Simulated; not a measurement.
# W2N: a stacking-fault curve

Aim: for W2N, slide the crystal rigidly across a (0 0 1) plane.

Computed with an electronic-structure code (DFT PBE, scalar-relativistic, plane waves, PAW, unless a step's input says otherwise).

1 further run of the same task is left out (set aside as unsound or not needed). Runs told in other sessions of the task aren't counted.

### 1 Starting point

The structure is trigonal, space group P-3m1 (No. 164). Conventional cell: a = 2.833 Å, b = 2.833 Å, c = 17.590 Å, α = 90.00°, β = 90.00°, γ = 120.00°. Around W (site symmetry 3m) lie 3 N at 2.10 Å. W (site symmetry 3m) is surrounded by 1 N at 1.97 Å. W (site symmetry 3m) has 3 N at 2.19 Å in its first shell of neighbours. Around N (site symmetry -3m) lie 6 W at 2.19 Å. Around N (site symmetry 3m) lie 4 W at 1.97 to 2.10 Å.

Structure file:

```
W N
1.0
    -2.83274    0.00000    0.00000
    -1.41637   -2.45323    0.00000
     0.00000    0.00000   17.58963
W N
6 3
Direct
  0.00000 0.00000 0.07587
  0.00000 0.00000 0.92413
  0.33333 0.33333 0.26229
  0.66667 0.66667 0.73771
  0.33333 0.33333 0.41742
  0.66667 0.66667 0.58258
  0.00000 0.00000 0.50000
  0.33333 0.33333 0.15039
  0.66667 0.66667 0.84961
```

It goes back to an entry of the Materials Project, which need not be the stable form.

It is the result of an earlier relaxation at this level (volume 13.58 Å³/atom; gap on the mesh: none (metal)).

### 2 The reference cell

Reference values: F = -63456.3188 eV; pressure 0.10 GPa; largest force 0.031 eV/Å; gap on the mesh none (metal). It was computed beforehand with the settings of the runs below.

### 3 The scan: a stacking-fault curve

The cut lies on the cell's a–b face, a (0 0 1) plane of area 6.95 Å², between layers 2.73 Å apart (W below, W above); the cell is 17.6 Å thick. Vector c is tilted by f times 1·a + 0·b (length 2.833 Å) with the atoms' Cartesian places fixed: one unrelaxed fault per cell.

### 4 Point f = 0.200

Contents of input.yaml:

```yaml
crystal:
  lattice:
    - [-2.8327423466, 0.0, 0.0]
    - [-1.4163711733, -2.4532268345, 0.0]
    - [-0.5665484693, 0.0, 17.5896328176]
  atoms:
    - { symbol: W, position: [-0.1472035053, 1.0, 0.7360175264] }
    - { symbol: W, position: [-0.1168564947, 0.0, 0.5842824736] }
    - { symbol: W, position: [0.1488444311, 0.3333333333, 0.9224445113] }
    - { symbol: W, position: [0.5870955689, 0.6666666667, 0.3978554887] }
    - { symbol: W, position: [0.3178201179, 0.3333333333, 0.0775660774] }
    - { symbol: W, position: [0.6181198821, 0.6666666667, 0.2427339226] }
    - { symbol: "N", position: [0.96797, 0.0, 0.16015] }
    - { symbol: "N", position: [0.1712250352, 0.3333333333, 0.8105414905] }
    - { symbol: "N", position: [0.5647149648, 0.6666666667, 0.5097585095] }
basis:
  ecutwfc: 420
kpoints:
  mp_grid: { grid: [16, 16, 3] }
hamiltonian:
  xc: pbe
scf:
  occupations: { method: gaussian, width: 0.15 }
output:
  forces: true
  stress: true
  eigenvalues: true
```

The run is started by

```
$ dft run input.yaml --threads 2 --pin off --max-ram 5120MiB --backend cpu --events-out ev --progress --plain --runs-dir out
```

Log, shortened:

```text
Warning: RAYON_NUM_THREADS=2 ignored (pool sized by the plan → 2); use --threads N
[...]
Pseudopotentials: kind: paw
Pseudopotential: W, paw, valence charge 14, recommended cutoff 420 eV (normal), W.paw
Pseudopotential: N, paw, valence charge 5, recommended cutoff 420 eV (normal), N.paw
Functional definition: PBE
[...]
Crystal: 9 atoms, lattice volume = 122.237 Å³
Basis set: ecut = 420 eV, 2417 PW (Γ), exchange–correlation on 40×40×240 points (8 copies of the dense FFT grid, shifted against one another)
Bands: 60, of which v1, the nominal top of the filled ones, is band 50 counted from 1 (49 counted from 0)
Symmetry: 1 space group operations
Space group: P1 (ITA 1), of the structure as read, at distance tolerance 5.0e-5 Å
k-points: 386 of 768 (time reversal used)
[...]
SCF iter   1: F=—  HF=-63457.129216 eV  |F-HF|=—  |Δ(HF+E_count)|=         —  Δρ=2.42e-2  dr2=6.48e0  ethr=1.77e-3  ⟨swp⟩=4.7  Hψ=86849  notcnv=0
[...]
SCF iter   9: F=-63456.804494 eV  HF=-63456.804494 eV  |F-HF|=1.17e-8  |Δ(HF+E_count)|=   1.38e-8  Δρ=2.58e-6  dr2=1.45e-8  ethr=1.01e-10  ⟨swp⟩=10.5  Hψ=86645  notcnv=0
[...]
SCF converged after 9 iterations
Free energy (F): -63456.804494 eV
[...]
E sigma→0 (E₀):  -63456.771416 eV
Entropy (-TS):   -0.066156 eV (-7.351 meV/atom)
Fermi energy:    19.162266 eV
[...]
--- Forces (eV/Å), atoms counted from 1 ---
  atom   1  W     -0.05062366    -0.06765427    -0.06873045
  atom   2  W     -0.03480404    -0.01228526     0.02166738
  atom   3  W      1.59696594     0.21629845     0.60921310
  atom   4  W     -0.00316510     0.02291454    -0.00520879
  atom   5  W     -1.04609136    -0.18486633    -0.54930417
  atom   6  W     -0.02358409     0.00415563    -0.00718355
  atom   7  N     -0.15084920     0.01114005    -0.14214624
  atom   8  N     -0.28398663     0.02189079     0.11976173
[...]
--- Stress (GPa, compression-positive) ---
        0.385196      -0.499939      -3.579081
       -0.499939      -0.681355      -0.217082
       -3.579081      -0.217082      -2.353558
  P = ⅓ Tr σ = -0.8832 GPa (-8.832 kbar)
--- Band table (eV; the first three rows and the last of 386) ---
[...]
```

Run time: 2.1 min. Hardware: 2 threads of Arm Neoverse V2, shared host; peak memory 1.8 GiB.

### 5 f = 0.400

Contents of input.yaml:

```yaml
crystal:
  lattice:
    - [-2.8327423466, 0.0, 0.0]
    - [-1.4163711733, -2.4532268345, 0.0]
    - [-1.1330969386, 0.0, 17.5896328176]
  atoms:
    - { symbol: W, position: [-0.2944070106, 1.0, 0.7360175264] }
    - { symbol: W, position: [-0.2337129894, 0.0, 0.5842824736] }
    - { symbol: W, position: [-0.0356444712, 0.3333333333, 0.9224445113] }
    - { symbol: W, position: [0.5075244712, 0.6666666667, 0.3978554887] }
    - { symbol: W, position: [0.3023069024, 0.3333333333, 0.0775660774] }
    - { symbol: W, position: [0.5695730976, 0.6666666667, 0.2427339226] }
    - { symbol: "N", position: [0.93594, 0.0, 0.16015] }
    - { symbol: "N", position: [0.0091167371, 0.3333333333, 0.8105414905] }
    - { symbol: "N", position: [0.4627632629, 0.6666666667, 0.5097585095] }
basis:
  ecutwfc: 420
kpoints:
  mp_grid: { grid: [16, 16, 3] }
hamiltonian:
  xc: pbe
scf:
  occupations: { method: gaussian, width: 0.15 }
output:
  forces: true
  stress: true
  eigenvalues: true
```

The run is started by

```
$ dft run input.yaml --threads 2 --pin off --max-ram 5120MiB --backend cpu --events-out ev --progress --plain --runs-dir out
```

Log, shortened:

```text
Warning: RAYON_NUM_THREADS=2 ignored (pool sized by the plan → 2); use --threads N
[...]
[... 4 set-up lines as earlier in the session ...]
[...]
Crystal: 9 atoms, lattice volume = 122.237 Å³
Basis set: ecut = 420 eV, 2413 PW (Γ), exchange–correlation on 40×40×240 points (8 copies of the dense FFT grid, shifted against one another)
Bands: 60, of which v1, the nominal top of the filled ones, is band 50 counted from 1 (49 counted from 0)
[... 2 set-up lines as earlier in the session ...]
k-points: 386 of 768 (time reversal used)
[...]
SCF iter   1: F=—  HF=-63457.634120 eV  |F-HF|=—  |Δ(HF+E_count)|=         —  Δρ=2.42e-2  dr2=7.81e0  ethr=1.77e-3  ⟨swp⟩=4.6  Hψ=86662  notcnv=0
[...]
SCF converged after 9 iterations
Free energy (F): -63457.299803 eV
[...]
E sigma→0 (E₀):  -63457.265949 eV
Entropy (-TS):   -0.067707 eV (-7.523 meV/atom)
Fermi energy:    19.173806 eV
[...]
--- Forces (eV/Å), atoms counted from 1 ---
  atom   1  W     -0.02341896    -0.08370867    -0.12345642
  atom   2  W     -0.01908721    -0.01699418     0.03832893
  atom   3  W      0.58063485     0.30088633     1.02934985
  atom   4  W      0.00112794     0.03547079    -0.03487505
  atom   5  W     -0.30460243    -0.27151134    -1.00621545
  atom   6  W     -0.03716799    -0.00412239     0.03417507
  atom   7  N     -0.07165583     0.03742698    -0.36616991
  atom   8  N     -0.12498325     0.01833694     0.39072044
[...]
--- Stress (GPa, compression-positive) ---
        0.237643      -0.280813      -1.218946
       -0.280813      -1.494150      -0.302623
       -1.218946      -0.302623      -5.248614
  P = ⅓ Tr σ = -2.1684 GPa (-21.684 kbar)
--- Band table (eV; the first three rows and the last of 386) ---
[...]
```

Run time: 2.1 min. Hardware: 2 threads of Arm Neoverse V2, shared host; peak memory 1.8 GiB.

### 6 At f = 0.100

Contents of input.yaml:

```yaml
crystal:
  lattice:
    - [-2.8327423466, 0.0, 0.0]
    - [-1.4163711733, -2.4532268345, 0.0]
    - [-0.2832742347, 0.0, 17.5896328176]
  atoms:
    - { symbol: W, position: [-0.0736017526, 1.0, 0.7360175264] }
    - { symbol: W, position: [-0.0584282474, 0.0, 0.5842824736] }
    - { symbol: W, position: [0.2410888822, 0.3333333333, 0.9224445113] }
    - { symbol: W, position: [0.6268811178, 0.6666666667, 0.3978554887] }
    - { symbol: W, position: [0.3255767256, 0.3333333333, 0.0775660774] }
    - { symbol: W, position: [0.6423932744, 0.6666666667, 0.2427339226] }
    - { symbol: "N", position: [0.983985, 0.0, 0.16015] }
    - { symbol: "N", position: [0.2522791843, 0.3333333333, 0.8105414905] }
    - { symbol: "N", position: [0.6156908157, 0.6666666667, 0.5097585095] }
basis:
  ecutwfc: 420
kpoints:
  mp_grid: { grid: [16, 16, 3] }
hamiltonian:
  xc: pbe
scf:
  occupations: { method: gaussian, width: 0.15 }
output:
  forces: true
  stress: true
  eigenvalues: true
```

The run is started by

```
$ dft run input.yaml --threads 2 --pin off --max-ram 5120MiB --backend cpu --events-out ev --progress --plain --runs-dir out
```

Log, shortened:

```text
Warning: RAYON_NUM_THREADS=2 ignored (pool sized by the plan → 2); use --threads N
[...]
[... 4 set-up lines as earlier in the session ...]
[...]
Crystal: 9 atoms, lattice volume = 122.237 Å³
Basis set: ecut = 420 eV, 2409 PW (Γ), exchange–correlation on 40×40×240 points (8 copies of the dense FFT grid, shifted against one another)
Bands: 60, of which v1, the nominal top of the filled ones, is band 50 counted from 1 (49 counted from 0)
[... 2 set-up lines as earlier in the session ...]
k-points: 386 of 768 (time reversal used)
[...]
SCF iter   1: F=—  HF=-63456.833575 eV  |F-HF|=—  |Δ(HF+E_count)|=         —  Δρ=2.54e-2  dr2=7.19e0  ethr=1.77e-3  ⟨swp⟩=4.7  Hψ=86783  notcnv=0
[...]
SCF converged after 9 iterations
Free energy (F): -63456.472820 eV
[...]
E sigma→0 (E₀):  -63456.439559 eV
Entropy (-TS):   -0.066524 eV (-7.392 meV/atom)
Fermi energy:    19.170071 eV
[...]
--- Forces (eV/Å), atoms counted from 1 ---
  atom   1  W     -0.02806473    -0.02819844    -0.03060544
  atom   2  W     -0.02915770    -0.00617800     0.01194237
  atom   3  W      1.26564516     0.09795229     0.20184984
  atom   4  W     -0.00873930     0.00653114    -0.00079841
  atom   5  W     -0.87257223    -0.08212337    -0.18151193
  atom   6  W     -0.00170633     0.00417721     0.00373548
  atom   7  N     -0.10394798     0.00027514    -0.03570146
  atom   8  N     -0.21712529     0.01072916     0.02129214
[...]
--- Stress (GPa, compression-positive) ---
        0.112814      -0.360880      -2.880165
       -0.360880      -0.233318      -0.129879
       -2.880165      -0.129879      -0.446234
  P = ⅓ Tr σ = -0.1889 GPa (-1.889 kbar)
--- Band table (eV; the first three rows and the last of 386) ---
[...]
```

Run time: 2.1 min. Hardware: 2 threads of Arm Neoverse V2, shared host; peak memory 1.8 GiB.

### 7 The scan collected

Collected from the runs (energy zero: the undisturbed cell):

```csv
f,γ (mJ/m²),shear traction (GPa)
0.000,0,0.0
0.100,-355,-22.8
0.200,-1120,-28.3
0.400,-2262,-9.6
```

Not run, since symmetry makes them alike: 0.600 repeats 0.400, 0.800 repeats 0.200. Energy, pressure and gap are the same there.

### 8 The scan: a stacking-fault curve

The cut lies on the cell's a–b face, a (0 0 1) plane of area 6.95 Å², between layers 2.73 Å apart (W below, W above); the cell is 17.6 Å thick. Vector c is tilted by f times 1·a + 1·b (length 4.906 Å) with the atoms' Cartesian places fixed: one unrelaxed fault per cell.

[end of part 1 of 2]
